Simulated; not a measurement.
# C₄H₁₂HfS₄: single points with varied inputs, part 2 of 2

Gaussian basis; the settings change from run to run. Earlier steps stand in the parts before.

## 7. PBE0-DH/def2-SVPD

Input file in.yaml:

```yaml
crystal:
  periodic: [false, false, false]
  atoms:
    - {symbol: C, position_ang: [0.299433, 2.354554, -0.212887]}
    - {symbol: S, position_ang: [-1.208967, 1.373544, 0.112897]}
    - {symbol: Hf, position_ang: [0.101100, -0.589550, 0.636124]}
    - {symbol: S, position_ang: [1.476703, -1.126663, -1.301801]}
    - {symbol: C, position_ang: [0.409311, -0.804214, -2.746326]}
    - {symbol: S, position_ang: [1.536793, -0.289351, 2.556875]}
    - {symbol: C, position_ang: [1.260172, 1.398464, 3.189356]}
    - {symbol: S, position_ang: [-1.474029, -2.343137, 1.137166]}
    - {symbol: C, position_ang: [-2.056583, -2.611829, -0.571877]}
    - {symbol: H, position_ang: [0.319444, 2.648182, -1.261365]}
    - {symbol: H, position_ang: [0.281719, 3.241915, 0.418527]}
    - {symbol: H, position_ang: [1.226890, 1.806964, -0.003989]}
    - {symbol: H, position_ang: [1.053651, -0.478335, -3.562306]}
    - {symbol: H, position_ang: [-0.326615, -0.026182, -2.544472]}
    - {symbol: H, position_ang: [-0.098504, -1.721281, -3.042873]}
    - {symbol: H, position_ang: [1.285828, 1.348438, 4.277068]}
    - {symbol: H, position_ang: [2.062757, 2.047946, 2.842071]}
    - {symbol: H, position_ang: [0.297256, 1.796397, 2.874580]}
    - {symbol: H, position_ang: [-1.844143, -1.766498, -1.231263]}
    - {symbol: H, position_ang: [-1.588725, -3.506876, -0.978931]}
    - {symbol: H, position_ang: [-3.137889, -2.742089, -0.539474]}
basis:
  gaussian: {orbitals: def2-SVPD}
hamiltonian: {xc: {name: PBE0-DH}}
output: {forces: true}
```

Launch:

```
$ dft run in.yaml --threads 4 --pin off --events-out ev --progress --plain --max-ram 46080MiB --backend cuda --devices 0, --max-vram 37GiB
```

Log (excerpt; [...] marks lines left out):

```text
Functional definition: PBE0-DH
  name "PBE0-DH"
  cite "Brémond & Adamo, J. Chem. Phys. 135, 024106 (2011) doi:10.1063/1.3604569"
  cite "Perdew, Burke & Ernzerhof, Phys. Rev. Lett. 77, 3865 (1996) doi:10.1103/PhysRevLett.77.3865"
[...]
3056 factors; integrals over basis functions are off by at most 1.3e-3 eV
[...]
mean field -48950.17224297 eV, -1798.8856503108 hartree, gradient 4.5e-6 eV, S^2 0.000000; 0 other end points of the search recorded, 0 dependent functions left out
24 core orbitals not correlated: weight in the atoms' cores, before any rotation towards them, 1.000 or more for the frozen orbitals, at most 0.000 for the correlated occupied ones
reference -48950.17228511 eV, -1798.8856518594 hartree; 32, 32 occupied and 263, 263 virtual orbitals, 3056 factors
second order -49.15343030 eV of doubles, -0.00000000 eV of singles
[...]
Atom 11 at     1.226890     1.806964    -0.003989 Å, force     0.128763    -0.070739     0.023436 eV/Å
Atom 12 at     1.053651    -0.478335    -3.562306 Å, force     0.061012     0.043852    -0.102177 eV/Å
Atom 13 at    -0.326615    -0.026182    -2.544472 Å, force    -0.116838     0.117326     0.028993 eV/Å
Atom 14 at    -0.098504    -1.721281    -3.042873 Å, force    -0.078701    -0.119418    -0.050012 eV/Å
Atom 15 at     1.285828     1.348438     4.277068 Å, force    -0.007941     0.005949     0.134317 eV/Å
Atom 16 at     2.062757     2.047946     2.842071 Å, force     0.105971     0.099088    -0.045437 eV/Å
Atom 17 at     0.297256     1.796397     2.874580 Å, force    -0.149869     0.069392    -0.051607 eV/Å
Atom 18 at    -1.844143    -1.766498    -1.231263 Å, force     0.028915     0.111049    -0.107379 eV/Å
Atom 19 at    -1.588725    -3.506876    -0.978931 Å, force     0.064659    -0.121736    -0.068945 eV/Å
Atom 20 at    -3.137889    -2.742089    -0.539474 Å, force    -0.133033     0.000390    -0.011675 eV/Å
Dipole moment:    -0.096642     0.505427    -0.387836 e Å
```

It took 4.4 s on 1 × H100 (card shared with other runs) with 4 threads of AMD EPYC 7R13, shared host; peak host memory 2.6 GiB.

Largest force 0.173 eV/Å, dipole 3.10 D.

## 8. CAM-B3LYP/x2c-TZVPPall

Set apart from the defaults: D3(BJ) with three-body dispersion.

in.yaml: that of step 7 with these lines changed.

```diff
@@ -25,4 +25,4 @@
 basis:
-  gaussian: {orbitals: def2-SVPD}
-hamiltonian: {xc: {name: PBE0-DH}}
+  gaussian: {orbitals: x2c-TZVPPall}
+hamiltonian: {xc: {name: CAM-B3LYP}, dispersion: d3bjatm}
 output: {forces: true}
```

The command is unchanged.

Log (excerpt; [...] marks lines left out):

```text
Functional definition: CAM-B3LYP
  name "CAM-B3LYP"
  cite "Yanai, Tew & Handy, Chem. Phys. Lett. 393, 51 (2004) doi:10.1016/j.cplett.2004.06.011"
  cite "Iikura, Tsuneda, Yanai & Hirao, J. Chem. Phys. 115, 3540 (2001) doi:10.1063/1.1383587"
  cite "Becke, Phys. Rev. A 38, 3098 (1988) doi:10.1103/PhysRevA.38.3098"
  cite "Lee, Yang & Parr, Phys. Rev. B 37, 785 (1988) doi:10.1103/PhysRevB.37.785"
  cite "Vosko, Wilk & Nusair, Can. J. Phys. 58, 1200 (1980) doi:10.1139/p80-159"
[...]
  # Exact exchange under (alpha + beta erf(omega r))/r, Becke's under what is left of 1/r.
[...]
3567 factors; their error is unknown
702 factors; integrals over basis functions are off by at most 9.0e-6 eV
[...]
mean field -458193.99002666 eV, -16838.3185584387 hartree, gradient 4.2e-5 eV, S^2 0.000000; 0 other end points of the search recorded, 0 dependent functions left out
[...]
Atom 11 at     1.226890     1.806964    -0.003989 Å, force    -0.122831     0.094875    -0.030130 eV/Å
Atom 12 at     1.053651    -0.478335    -3.562306 Å, force    -0.081459    -0.035100     0.081674 eV/Å
Atom 13 at    -0.326615    -0.026182    -2.544472 Å, force     0.083288    -0.094858    -0.038907 eV/Å
Atom 14 at    -0.098504    -1.721281    -3.042873 Å, force     0.042652     0.109903     0.024661 eV/Å
Atom 15 at     1.285828     1.348438     4.277068 Å, force    -0.005230     0.020230    -0.118102 eV/Å
Atom 16 at     2.062757     2.047946     2.842071 Å, force    -0.097069    -0.056170     0.041613 eV/Å
Atom 17 at     0.297256     1.796397     2.874580 Å, force     0.115368    -0.031813     0.044712 eV/Å
Atom 18 at    -1.844143    -1.766498    -1.231263 Å, force    -0.032540    -0.117913     0.070874 eV/Å
Atom 19 at    -1.588725    -3.506876    -0.978931 Å, force    -0.058280     0.101158     0.030168 eV/Å
Atom 20 at    -3.137889    -2.742089    -0.539474 Å, force     0.122778     0.007479    -0.021747 eV/Å
Dipole moment:    -0.092290     0.480872    -0.365027 e Å
```

Wall time 7 s (1 × H100 (card shared with other runs) with 4 threads of AMD EPYC 7R13, shared host); peak host memory 1.8 GiB.

Largest force 0.273 eV/Å, dipole 2.93 D.

## 9. PBE0-DH/def2-TZVP

in.yaml: that of step 8 with these lines changed.

```diff
@@ -25,4 +25,4 @@
 basis:
-  gaussian: {orbitals: x2c-TZVPPall}
-hamiltonian: {xc: {name: CAM-B3LYP}, dispersion: d3bjatm}
+  gaussian: {orbitals: def2-TZVP}
+hamiltonian: {xc: {name: PBE0-DH}}
 output: {forces: true}
```

The command is unchanged.

Log (excerpt; [...] marks lines left out):

```text
Functional definition: PBE0-DH
  name "PBE0-DH"
  cite "Brémond & Adamo, J. Chem. Phys. 135, 024106 (2011) doi:10.1063/1.3604569"
  cite "Perdew, Burke & Ernzerhof, Phys. Rev. Lett. 77, 3865 (1996) doi:10.1103/PhysRevLett.77.3865"
[...]
2618 factors; integrals over basis functions are off by at most 1.3e-3 eV
[...]
mean field -48969.37757303 eV, -1799.5914331727 hartree, gradient 5.5e-6 eV, S^2 0.000000; 0 other end points of the search recorded, 0 dependent functions left out
24 core orbitals not correlated: weight in the atoms' cores, before any rotation towards them, 1.000 or more for the frozen orbitals, at most 0.000 for the correlated occupied ones
reference -48969.37760068 eV, -1799.5914341888 hartree; 32, 32 occupied and 328, 328 virtual orbitals, 2618 factors
second order -56.98183099 eV of doubles, -0.00000000 eV of singles
[...]
Atom 11 at     1.226890     1.806964    -0.003989 Å, force    -0.091793     0.055780    -0.018274 eV/Å
Atom 12 at     1.053651    -0.478335    -3.562306 Å, force    -0.063327    -0.035568     0.090456 eV/Å
Atom 13 at    -0.326615    -0.026182    -2.544472 Å, force     0.078610    -0.080047    -0.020656 eV/Å
Atom 14 at    -0.098504    -1.721281    -3.042873 Å, force     0.059473     0.094569     0.033214 eV/Å
Atom 15 at     1.285828     1.348438     4.277068 Å, force    -0.002056    -0.001875    -0.116837 eV/Å
Atom 16 at     2.062757     2.047946     2.842071 Å, force    -0.083194    -0.075593     0.036316 eV/Å
Atom 17 at     0.297256     1.796397     2.874580 Å, force     0.099567    -0.043022     0.031581 eV/Å
Atom 18 at    -1.844143    -1.766498    -1.231263 Å, force    -0.020595    -0.084715     0.067836 eV/Å
Atom 19 at    -1.588725    -3.506876    -0.978931 Å, force    -0.049338     0.095152     0.050961 eV/Å
Atom 20 at    -3.137889    -2.742089    -0.539474 Å, force     0.118866     0.013718     0.003285 eV/Å
Dipole moment:    -0.091408     0.494456    -0.378055 e Å
```

Run time: 5.5 s. Hardware: 1 × H100 (card shared with other runs) with 4 threads of AMD EPYC 7R13, shared host; peak host memory 2.6 GiB.

Largest force 0.120 eV/Å, dipole 3.02 D.

## 10. wPBEh/def2-mTZVP

This run has atoms shaken by 0.03 Å, density fitting with def2-universal-jkfit, high accuracy.

Input file in.yaml:

```yaml
crystal:
  periodic: [false, false, false]
  atoms:
    - {symbol: C, position_ang: [0.299553, 2.323242, -0.240358]}
    - {symbol: S, position_ang: [-1.230225, 1.371070, 0.093162]}
    - {symbol: Hf, position_ang: [0.090686, -0.573251, 0.644142]}
    - {symbol: S, position_ang: [1.515111, -1.136575, -1.265507]}
    - {symbol: C, position_ang: [0.419614, -0.798897, -2.734313]}
    - {symbol: S, position_ang: [1.584965, -0.329331, 2.559000]}
    - {symbol: C, position_ang: [1.260323, 1.385501, 3.168656]}
    - {symbol: S, position_ang: [-1.448770, -2.362073, 1.174258]}
    - {symbol: C, position_ang: [-2.091087, -2.570640, -0.597859]}
    - {symbol: H, position_ang: [0.268547, 2.627825, -1.306657]}
    - {symbol: H, position_ang: [0.270907, 3.256556, 0.456133]}
    - {symbol: H, position_ang: [1.182392, 1.833321, 0.030669]}
    - {symbol: H, position_ang: [1.039407, -0.400113, -3.541584]}
    - {symbol: H, position_ang: [-0.330273, -0.014556, -2.571484]}
    - {symbol: H, position_ang: [-0.098517, -1.735372, -3.042098]}
    - {symbol: H, position_ang: [1.309051, 1.370814, 4.273324]}
    - {symbol: H, position_ang: [2.062523, 2.037866, 2.851891]}
    - {symbol: H, position_ang: [0.282649, 1.761847, 2.865822]}
    - {symbol: H, position_ang: [-1.801666, -1.752049, -1.297899]}
    - {symbol: H, position_ang: [-1.555655, -3.513236, -0.974275]}
    - {symbol: H, position_ang: [-3.142446, -2.724268, -0.533090]}
basis:
  gaussian: {orbitals: def2-mTZVP, fitting: {mean_field: def2-universal-jkfit}}
hamiltonian: {xc: {name: wPBEh}}
accuracy: high
output: {forces: true}
```

Launch:

```
$ dft run in.yaml --threads 4 --pin off --events-out ev --progress --plain --max-ram 46080MiB --backend cpu
```

Log (excerpt; [...] marks lines left out):

```text
Functional definition: wPBEh
  name "wPBEh"
  cite "Heyd, Scuseria & Ernzerhof, J. Chem. Phys. 118, 8207 (2003) doi:10.1063/1.1564060"
  cite "Krukau, Vydrov, Izmaylov & Scuseria, J. Chem. Phys. 125, 224106 (2006) doi:10.1063/1.2404663"
  cite "Heyd & Scuseria, J. Chem. Phys. 120, 7274 (2004) doi:10.1063/1.1668634"
  cite "Ernzerhof & Perdew, J. Chem. Phys. 109, 3313 (1998) doi:10.1063/1.476928"
  cite "Perdew, Burke & Ernzerhof, Phys. Rev. Lett. 77, 3865 (1996) doi:10.1103/PhysRevLett.77.3865"
  parent pbe
[...]
1255 factors; integrals over basis functions are off by at most 4.2e-1 eV
1255 factors; integrals over basis functions are off by at most 2.5e-9 eV
[...]
mean field -48979.49582183 eV, -1799.9632719576 hartree, gradient 1.9e-8 eV, S^2 0.000000; 0 other end points of the search recorded, 0 dependent functions left out
[...]
Atom 11 at     1.182392     1.833321     0.030669 Å, force     1.624227    -0.974166     0.058366 eV/Å
Atom 12 at     1.039407    -0.400113    -3.541584 Å, force     0.109491    -0.432705     0.042361 eV/Å
Atom 13 at    -0.330273    -0.014556    -2.571484 Å, force     0.079633    -0.275055     0.338724 eV/Å
Atom 14 at    -0.098517    -1.735372    -3.042098 Å, force     0.503009     0.692392     0.096314 eV/Å
Atom 15 at     1.309051     1.370814     4.273324 Å, force    -0.182811    -0.147727    -0.505640 eV/Å
Atom 16 at     2.062523     2.037866     2.851891 Å, force     0.068055     0.186125    -0.321539 eV/Å
Atom 17 at     0.282649     1.761847     2.865822 Å, force     0.156859     0.021309    -0.008575 eV/Å
Atom 18 at    -1.801666    -1.752049    -1.297899 Å, force    -0.485113    -0.390633     0.635177 eV/Å
Atom 19 at    -1.555655    -3.513236    -0.974275 Å, force    -1.032397     1.307251     0.407818 eV/Å
Atom 20 at    -3.142446    -2.724268    -0.533090 Å, force    -0.761941     0.054478    -0.139367 eV/Å
Dipole moment:    -0.130174     0.544975    -0.407849 e Å
```

Wall time 16 s (4 threads of AMD EPYC 7R13, shared host); peak memory 1.5 GiB.

Largest force 3.494 eV/Å, dipole 3.33 D.

## 11. The runs in one table

```
                 level  charge  multiplicity               geometry  functions  energy (eV)   time
         RPA/def2-SVPD       0             1                 scaled        319   -48900.152  2.4 s
    r2SCAN/def2-mTZVPP       0             1  relaxed, point charge        280   -48989.589  2.7 s
       B3LYP/def2-SVPD       0             1                relaxed        319   -49090.914  2.9 s
       PBE/def2-mTZVPP       0             3                relaxed        280   -48972.267   11 s
   r2SCAN0/def2-mTZVPP       0             3                 scaled        280   -48983.370   26 s
     PBE0-DH/def2-SVPD       0             1                relaxed        319   -48956.316  4.4 s
CAM-B3LYP/x2c-TZVPPall       0             1                relaxed        557  -458194.746    7 s
     PBE0-DH/def2-TZVP       0             1                relaxed        384   -48976.500  5.5 s
      wPBEh/def2-mTZVP       0             1                 shaken        236   -48979.496   16 s
```

## 12. Outcome

This closing draws on all 2 parts.

| quantity | value |
| --- | --- |
| runs | 9 |
| quickest | RPA/def2-SVPD, 2.4 s |
| slowest | r2SCAN0/def2-mTZVPP, 26 s |
| spread of total energies, same state and geometry | 409238.4 eV |
| dipole, same state and geometry | 2.92 to 3.10 D |

In words: r2SCAN0/def2-mTZVPP took 11 times as long as RPA/def2-SVPD. The jobs differ in tasks and options as well as level. The totals spread over 409238 eV; they can't be compared across methods or bases. Some of these runs are scalar-relativistic and others not, which shifts the totals of all-electron atoms past neon by eV; core potentials, where a basis has them, take the core out of the total altogether. At the PBE0-D4/def2-TZVP geometry and in the same state, runs without warnings or point charges leave forces up to 0.53 eV/Å (B3LYP/def2-SVPD), against 3.5 eV/Å where the atoms were moved. At that geometry and state the dipole changes by 6 % between the lowest and highest value.
